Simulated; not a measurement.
# HgPd: relaxation and properties, part 3 of 3

This session takes HgPd and sets out to relax cell and atoms, see whether it has a gap, which orbitals make up the states near it and how charge is shared and compare with the cell as listed.

DFT PBE, scalar-relativistic, plane waves, PAW. Earlier steps stand in the parts before.

### 5 Bands, states and charges

input.yaml reads:

```yaml
crystal:
  lattice:
    - [3.0700519344, 0.0, 0.0]
    - [0.0, 3.0700519344, 0.0]
    - [0.0, 0.0, 3.8178252633]
  atoms:
    - { symbol: Hg, position: [0.0, 0.0, 0.0] }
    - { symbol: Pd, position: [0.5, 0.5, 0.5] }
basis:
  ecutwfc: 420
kpoints:
  mp_grid: { grid: [14, 14, 12] }
  band_path:
    path:
      - [[0.0, 0.0, 0.0], [0.0, 0.5, 0.0], [0.5, 0.5, 0.0], [0.0, 0.0, 0.0], [0.0, 0.0, 0.5], [0.0, 0.5, 0.5], [0.5, 0.5, 0.5], [0.0, 0.0, 0.5]]
      - [[0.0, 0.5, 0.0], [0.0, 0.5, 0.5]]
      - [[0.5, 0.5, 0.0], [0.5, 0.5, 0.5]]
    npoints: 14
hamiltonian:
  xc: pbe
scf:
  occupations: { method: gaussian, width: 0.1 }
  n_extra_bands: 6
output:
  forces: true
  stress: true
  eigenvalues: true
  populations: true
  dos: { projected: true, de: 0.02, nscf_kmesh: { grid: [21, 21, 18] } }
  bader: true
```

Launch:

```bash
$ dft run input.yaml --threads 1 --pin off --max-ram 2560MiB --backend cpu --events-out ev --progress --plain --runs-dir out
```

Output:

```text
Warning: RAYON_NUM_THREADS=1 ignored (pool sized by the plan → 1); use --threads N
scf.n_extra_bands = 6 over 19 filled bands (N_el = 38.0): the run solves 25 bands
Engine: dft, aarch64-unknown-linux-gnu
Pseudopotentials: kind: paw
Pseudopotential: Hg, paw, valence charge 20, recommended cutoff 420 eV (normal), Hg.paw
Pseudopotential: Pd, paw, valence charge 18, recommended cutoff 420 eV (normal), Pd.paw
Functional definition: PBE
  parameter kappa = 0.804
  parameter beta = 0.06672455060314922
  exchange = pbe_x(kappa = kappa, mu = beta*pi^2/3)
  correlation = pbe_c(beta = beta)
Crystal: 2 atoms, lattice volume = 35.984 Å³
Basis set: ecut = 420 eV, 709 PW (Γ), exchange–correlation on 48×48×54 points (8 copies of the dense FFT grid, shifted against one another)
Bands: 25, of which v1, the nominal top of the filled ones, is band 19 counted from 1 (18 counted from 0)
Symmetry: 16 space group operations
Space group: P4/mmm (ITA 123), of the structure as read, at distance tolerance 3.3e-5 Å
k-points: 252 of 2352
Non-local potential: Hg, projectors of the file, l = 0: 3, l = 1: 2, l = 2: 2, l = 3: 1
Non-local potential: Pd, projectors of the file, l = 0: 2, l = 1: 2, l = 2: 2, l = 3: 1
PAW form: soft (Blöchl's): semilocal exchange-correlation on the pseudo side does not see the compensation charge
PAW one-centre angular grid: Hg, 590 points (default); XC on 64 Gauss nodes
PAW one-centre angular grid: Pd, 590 points (default); XC on 64 Gauss nodes
Initial density: superposition of atomic densities (neutral atoms: chi_scale 0, normalization atom), corrected by the library's trained network
Initial wavefunctions: pseudopotential atomic-orbital guess
Functional: x = pbe(κ = 0.804, μ = 0.2195149727645171), c = pbe(β = 0.06672455060314922)
SCF iter   1: F=—  HF=-20786.657461 eV  |F-HF|=—  |Δ(HF+E_count)|=         —  Δρ=3.66e-3  dr2=3.45e-3  ethr=1.77e-3  ⟨swp⟩=5.2  Hψ=25408  notcnv=0  defer=68
preconditioner: auto → Kerker (q_TF=auto, 2.753 Å⁻¹)  [metal: Δε(μ)=0.029 eV  Ē_g=13.104 eV  σ=0.100 eV  W_gap=0.16  n_scr=14 (ndim 8)  ℏωp=29.0 eV  f_vac=0.000  D(μ)=0.55/eV (n_scr^D=2)]
SCF iter   2: F=—  HF=-20786.658241 eV  |F-HF|=—  |Δ(HF+E_count)|=   7.80e-4  Δρ=1.65e-3  dr2=4.35e-4  ethr=9.08e-6  ⟨swp⟩=2.1  Hψ=10695  notcnv=0  defer=71
SCF iter   3: F=—  HF=-20786.658218 eV  |F-HF|=—  |Δ(HF+E_count)|=   2.26e-5  Δρ=5.81e-4  dr2=9.28e-5  ethr=1.14e-6  ⟨swp⟩=1.9  Hψ=8643  notcnv=0  defer=71
SCF iter   4: F=—  HF=-20786.658196 eV  |F-HF|=—  |Δ(HF+E_count)|=   2.24e-5  Δρ=1.30e-4  dr2=8.46e-6  ethr=2.44e-7  ⟨swp⟩=2.3  Hψ=8414  notcnv=0  defer=71
SCF iter   5: F=—  HF=-20786.658194 eV  |F-HF|=—  |Δ(HF+E_count)|=   2.30e-6  Δρ=4.05e-5  dr2=1.20e-6  ethr=2.23e-8  ⟨swp⟩=2.4  Hψ=8043  notcnv=0  defer=71
SCF iter   6: F=-20786.658193 eV  HF=-20786.658193 eV  |F-HF|=4.52e-9  |Δ(HF+E_count)|=   2.90e-7  Δρ=1.09e-5  dr2=4.00e-8  ethr=2.63e-10  ⟨swp⟩=6.3  Hψ=26209  notcnv=0
SCF 1 converged in 6 iterations: F = -20786.658193 eV  dr2 = 4.00e-8
NSCF: frozen V_eff on 129 k-points
NSCF: frozen V_eff on 660 k-points
SCF converged after 6 iterations
Free energy (F): -20786.658193 eV
Harris-Foulkes:  -20786.658193 eV  (|F-HF|=4.52e-9)
Internal energy: -20786.655424 eV  (E = F + TS)
E sigma→0 (E₀):  -20786.656809 eV
Entropy (-TS):   -0.002769 eV (-1.385 meV/atom)
Fermi energy:    18.297851 eV
--- Per-component energies (eV) ---
  E_band       = -489.005760
  E_kinetic    = 1117.905396
  E_local      = -4093.540473  (includes V_loc(G=0)·N_el)
  E_nonlocal   = 290.268319
  E_hartree    = 1720.527752
  E_xc         = -389.287143
  E_vxc        = -474.248370  (∫ρ·V_xc dr)
  E_paw        = -13694.788414  (= ΣΔE_a)
  E_vpaw       = -770.442349  (= ΣTr[D̂ρ^β])
  E_aug_tail   = 0.001173  (compensation charges beyond the density's cutoff)
  E_ewald      = -5737.742035
  E_smearing   = -0.002769  (= −TS)
  E_closure    = -0.000000  (closes the sum)
  Σ components = -20786.658193   (vs F -20786.658193, Δ=0.00e0)
--- Forces (eV/Å), atoms counted from 1 ---
  atom   1  Hg    -0.00000000     0.00000000     0.00000000
  atom   2  Pd     0.00000000    -0.00000000     0.00000000
  max |Σ_I F_I| component: 6.11e-30 eV/Å
--- Stress (GPa, compression-positive) ---
        0.000512       0.000000       0.000000
        0.000000       0.000512       0.000000
        0.000000       0.000000       0.006226
  P = ⅓ Tr σ = 0.0024 GPa (0.024 kbar)
--- Band table (eV; the first three rows and the last of 252) ---
  k-point 0: bands = ["-96.7821", "-65.7646", "-45.2220", "-45.2220", "-45.2089", "-31.5459", "-31.4754", "-31.4754", "9.0611", "10.0195", "10.3528", "11.4707", "11.4707", "11.9043", "15.1257", "15.6674", "16.8323", "16.8323", "16.9971", "20.7394", "25.8949", "26.3893", "26.3893", "32.7353", "33.1227"]
  k-point 1: bands = ["-96.7821", "-65.7646", "-45.2220", "-45.2220", "-45.2090", "-31.5463", "-31.4754", "-31.4754", "9.1292", "10.0303", "10.3991", "11.4768", "11.4768", "11.9086", "15.1028", "15.6352", "16.7789", "16.7789", "16.9882", "20.1608", "26.5629", "26.5629", "26.6193", "32.6900", "33.1409"]
  k-point 2: bands = ["-96.7821", "-65.7646", "-45.2220", "-45.2220", "-45.2092", "-31.5473", "-31.4754", "-31.4754", "9.3178", "10.0603", "10.5468", "11.4936", "11.4936", "11.9205", "15.0400", "15.5223", "16.6373", "16.6373", "16.9640", "18.9788", "27.0633", "27.0633", "28.2550", "32.5703", "33.1932"]
  k-point 251: bands = ["-96.7803", "-65.7568", "-45.2548", "-45.2548", "-45.2046", "-31.5393", "-31.5346", "-31.5346", "10.2952", "10.7339", "10.7339", "11.9579", "12.5660", "14.2900", "14.5603", "14.5603", "16.6824", "17.5238", "19.7063", "23.4611", "23.4611", "24.5004", "24.5004", "24.9701", "25.5527"]
--- Löwdin populations: 2 sites ---
  site symbol       q [e]
     0     Hg     19.5405
     1     Pd     17.6045
  spilling = 0.022500 (of n_electrons = 38.000000)
--- Bader charges: 2 sites ---
  site symbol  charge [e]  shift [e]
     0     Hg      0.0918     0.0000
     1     Pd     -0.0918     0.0000
  estimated error of the sums over rays = 4.5e-4 e
```

Wall time 34 s (1 thread of Arm Neoverse V2, shared host); peak memory 0.57 GiB.

By site:

```csv
atom,Löwdin electrons,Bader charge (e),Bader volume (Å³)
Hg1,19.54,+0.09,18.8
Pd2,17.60,-0.09,17.1
```

The Löwdin counts miss 0.85 of the 38 electrons, which the atomic orbitals do not span, so they are no charges.

bands.tsv at the labelled points (eV, zero at the Fermi level; the bands nearest the Fermi level):

```
point  band 16  band 17  band 18  band 19  band 20  band 21  band 22  band 23
    Γ    -2.63    -1.47    -1.47    -1.30     2.44     7.60     8.09     8.09
    X    -3.27    -3.19    -2.26    -1.83     0.23     9.30     9.54    10.41
    M    -1.67    -1.67    -0.78     0.16     0.16     2.87     6.08     9.82
    Γ    -2.63    -1.47    -1.47    -1.30     2.44     7.60     8.09     8.09
    Z    -3.52    -2.19    -2.19    -1.83    -1.43    12.29    12.29    13.80
    R    -1.65    -1.46    -1.31    -1.30    -0.64     1.67     4.14    13.18
    A    -3.74    -1.61    -0.77     1.41     5.16     5.16     6.20     6.20
    Z    -3.52    -2.19    -2.19    -1.83    -1.43    12.29    12.29    13.80
    X    -3.27    -3.19    -2.26    -1.83     0.23     9.30     9.54    10.41
    R    -1.65    -1.46    -1.31    -1.30    -0.64     1.67     4.14    13.18
    M    -1.67    -1.67    -0.78     0.16     0.16     2.87     6.08     9.82
    A    -3.74    -1.61    -0.77     1.41     5.16     5.16     6.20     6.20
```

States per cell in windows of 1 eV, from dos.tsv and pdos.tsv (zero at the Fermi level):

```
from  to  total  Hg 6s  Hg 5d  Pd 4d
  -8  -7   6.01   0.28   5.37   0.29
  -7  -6   3.64   0.23   3.25   0.14
  -6  -5   0.62   0.27   0.20   0.11
  -5  -4   0.70   0.21   0.13   0.30
  -4  -3   1.80   0.06   0.10   1.49
  -3  -2   3.98   0.05   0.16   3.58
  -2  -1   3.73   0.11   0.14   3.35
  -1   0   0.62   0.10   0.02   0.29
   0   1   0.73   0.09   0.01   0.18
   1   2   0.60   0.10   0.01   0.08
   2   3   0.59   0.07   0.00   0.05
   3   4   0.64   0.07   0.00   0.03
   4   5   0.66   0.04   0.00   0.02
   5   6   0.62   0.02   0.00   0.01
```

Below -8 eV lie 17 or so more states.

### 6 The same system, input altered

input.yaml reads:

```yaml
crystal:
  lattice:
    - [3.0700519344, 0.0, 0.0]
    - [0.0, 3.0700519344, 0.0]
    - [0.0, 0.0, 3.8178252633]
  atoms:
    - { symbol: Hg, position: [0.0, 0.0, 0.0] }
    - { symbol: Pd, position: [0.5, 0.5, 0.5] }
basis:
  ecutwfc: 420
kpoints:
  mp_grid: { grid: [14, 14, 12] }
hamiltonian:
  xc: pbe
scf:
  occupations: { method: gaussian, width: 0.1 }
  mixing: { preconditioner: none }
  convergence: { dr2_threshold: 0.0001 }
output:
  forces: true
  eigenvalues: true
  stress: true
```

Launch:

```bash
$ dft run input.yaml --threads 1 --pin off --max-ram 2560MiB --backend cpu --events-out ev --progress --plain --runs-dir out
```

Output (excerpt; [...] marks lines left out):

```text
Warning: scf.convergence.dr2_threshold = 1e-4 eV is looser than this run's default, which is 1e-7 eV or tighter. The error in the forces grows as the threshold's square root, so leave the key out unless less accurate forces are enough
Warning: output.stress: scf.convergence.dr2_threshold = 1e-4 eV is looser than the 2e-10 eV advised for a printed stress (1e-10 eV for each atom of the cell: 2). What an SCF threshold leaves in a stress goes as its square root, and in the free energy as the threshold itself, and one [...]
Warning: RAYON_NUM_THREADS=1 ignored (pool sized by the plan → 1); use --threads N
[...]
[... 1 set-up line as earlier in the session ...]
[...]
SCF iter   6: F=-20786.658193 eV  HF=-20786.658193 eV  |F-HF|=1.26e-8  |Δ(HF+E_count)|=   3.18e-7  Δρ=9.17e-6  dr2=1.09e-8  ethr=6.78e-10  ⟨swp⟩=1.4  Hψ=15837  notcnv=0
[...]
SCF converged after 6 iterations
Free energy (F): -20786.658193 eV
[...]
E sigma→0 (E₀):  -20786.656809 eV
Entropy (-TS):   -0.002769 eV (-1.385 meV/atom)
Fermi energy:    18.297892 eV
[...]
--- Forces (eV/Å), atoms counted from 1 ---
  atom   1  Hg    -0.00000000    -0.00000000     0.00000000
  atom   2  Pd     0.00000000    -0.00000000     0.00000000
[...]
--- Stress (GPa, compression-positive) ---
        0.000760       0.000000       0.000000
        0.000000       0.000760       0.000000
        0.000000       0.000000       0.006640
  P = ⅓ Tr σ = 0.0027 GPa (0.027 kbar)
--- Band table (eV; the first three rows and the last of 252) ---
[... band rows left out ...]
[...]
```

Wall time 7.6 s (1 thread of Arm Neoverse V2, shared host); peak memory 0.41 GiB.

### 7 A look at that input

This run ends as converged, with warnings (force scf threshold loose, stress scf threshold loose). Its log warns: «scf.convergence.dr2_threshold = 1e-4 eV is looser than this run's default, which is 1e-7 eV or tighter. The error in the forces grows as the threshold's square root ...»

The threshold asked is loose, but the program put off the close and ended at dr2 = 1.1e-8, so little accuracy was lost here.

The way back: delete scf.convergence.dr2_threshold (the default then holds).

```csv
run,ending,energy change,pressure (GPa),gap (eV),force (eV/Å),cycles,time
step 5,converged,0,0.0,0.00,0.00,6,34 s
altered,converged,0.0 meV/atom,0.0,0.00,0.00,6,7.6 s
```

Energy and cycle count are those of the reference, so the change (mixing and convergence setting) left the result and the number of cycles as they were.

### 8 The cell as listed, for comparison

input.yaml reads:

```yaml
crystal:
  lattice:
    - [3.026, 0.0, 0.0]
    - [0.0, 3.026, 0.0]
    - [0.0, 0.0, 3.702]
  atoms:
    - { symbol: Hg, position: [0.0, 0.0, 0.0] }
    - { symbol: Pd, position: [0.5, 0.5, 0.5] }
basis:
  ecutwfc: 420
kpoints:
  mp_grid: { grid: [14, 14, 12] }
hamiltonian:
  xc: pbe
scf:
  occupations: { method: gaussian, width: 0.1 }
output:
  forces: true
  stress: true
  eigenvalues: true
  populations: true
```

Launch:

```bash
$ dft run input.yaml --threads 1 --pin off --max-ram 2560MiB --backend cpu --events-out ev --progress --plain --runs-dir out
```

Output (excerpt; [...] marks lines left out):

```text
Warning: RAYON_NUM_THREADS=1 ignored (pool sized by the plan → 1); use --threads N
[...]
[... 4 set-up lines as earlier in the session ...]
[...]
Crystal: 2 atoms, lattice volume = 33.898 Å³
[...]
  atom   2  Pd     0.00000000     0.00000000     0.00000000
[...]
--- Stress (GPa, compression-positive) ---
        8.020621       0.000000       0.000000
        0.000000       8.020621       0.000000
        0.000000       0.000000       8.619247
  P = ⅓ Tr σ = 8.2202 GPa (82.202 kbar)
--- Band table (eV; the first three rows and the last of 252) ---
[... band rows left out ...]
[...]
--- Löwdin populations: 2 sites ---
  site symbol       q [e]
     0     Hg     19.5265
     1     Pd     17.6050
  spilling = 0.022855 (of n_electrons = 38.000000)
```

Run time: 9.1 s. Hardware: 1 thread of Arm Neoverse V2, shared host; peak memory 0.42 GiB.

Per atom:

```csv
atom,Löwdin electrons
Hg1,19.53
Pd2,17.61
```

The Löwdin counts miss 0.87 of the 38 electrons, which the atomic orbitals do not span, so they are no charges.

### 9 The same system, input altered

input.yaml reads:

```yaml
crystal:
  lattice:
    - [3.026, 0.0, 0.0]
    - [0.0, 3.026, 0.0]
    - [0.0, 0.0, 3.702]
  atoms:
    - { symbol: Hg, position: [0.0, 0.0, 0.0], spin: 2.0 }
    - { symbol: Pd, position: [0.5, 0.5, 0.5] }
basis:
  ecutwfc: 420
kpoints:
  mp_grid: { grid: [14, 14, 12] }
hamiltonian:
  xc: pbe
scf:
  occupations: { method: gaussian, width: 0.1 }
  max_iter: 60
output:
  forces: true
  eigenvalues: true
  stress: true
```

Launch:

```bash
$ dft run input.yaml --threads 1 --pin off --max-ram 2560MiB --backend cpu --events-out ev --progress --plain --runs-dir out
```

Output:

```text
Error: inconsistent input (magnetization.spin_polarized): false but per-atom `spin:`, `per_species`, `initial_magnetization`, `magnetic_field`, or `spin_locking` is set
```

Wall time 0.02 s (1 thread of Arm Neoverse V2, shared host); peak memory 0.05 GiB.

### 10 What went wrong

The program refused the input before any cycle. The line that matters: «inconsistent input (magnetization.spin_polarized): false but per-atom `spin:`, `per_species`, `initial_magnetization`, `magnetic_field`, or `spin_locking` is set»

The atoms carry spins in the input while the run has one spin channel.

Fix: make the spin settings agree.

### 11 Results

The summary covers parts 1 to 3. Changes of volume or cell count from the first structure of part 1.

```
                                                                   quantity                                                                      value
                                                               relaxed cell  a = 3.070 Å, b = 3.070 Å, c = 3.818 Å, α = 90.00°, β = 90.00°, γ = 90.00°
                                                       space group (0.01 Å)                                                           P4/mmm (No. 123)
                                                                     volume                                                              17.99 Å³/atom
    formation energy (elements from runs with the same settings, not shown)                                                              -0.18 eV/atom
                                                                        gap                                                               none (metal)
                                                  states at the Fermi level                                                       0.52 per eV per cell
                                                              Bader charges                                                       Hg +0.09, Pd -0.09 e
                                                                listed cell            25.4 meV/atom above the relaxed cell, 8.2 GPa, gap none (metal)
step 6, run with preconditioner none, dr2_threshold 0.0001 (against step 5)                                                    converged, 6 SCF cycles
                         step 9, run with starting moments (against step 8)                                                                    refused
```

What this shows: Relaxation raised the volume by 6.2 %. Bands cross the Fermi level: a metal at this level of theory. Bader charges reach 0.1 e, so charge transfer in this metal is small. Held at the listed cell, the crystal is under 8.2 GPa and lies 25.4 meV/atom higher. These runs have no spin-orbit coupling; with Hg it would split and shift bands.
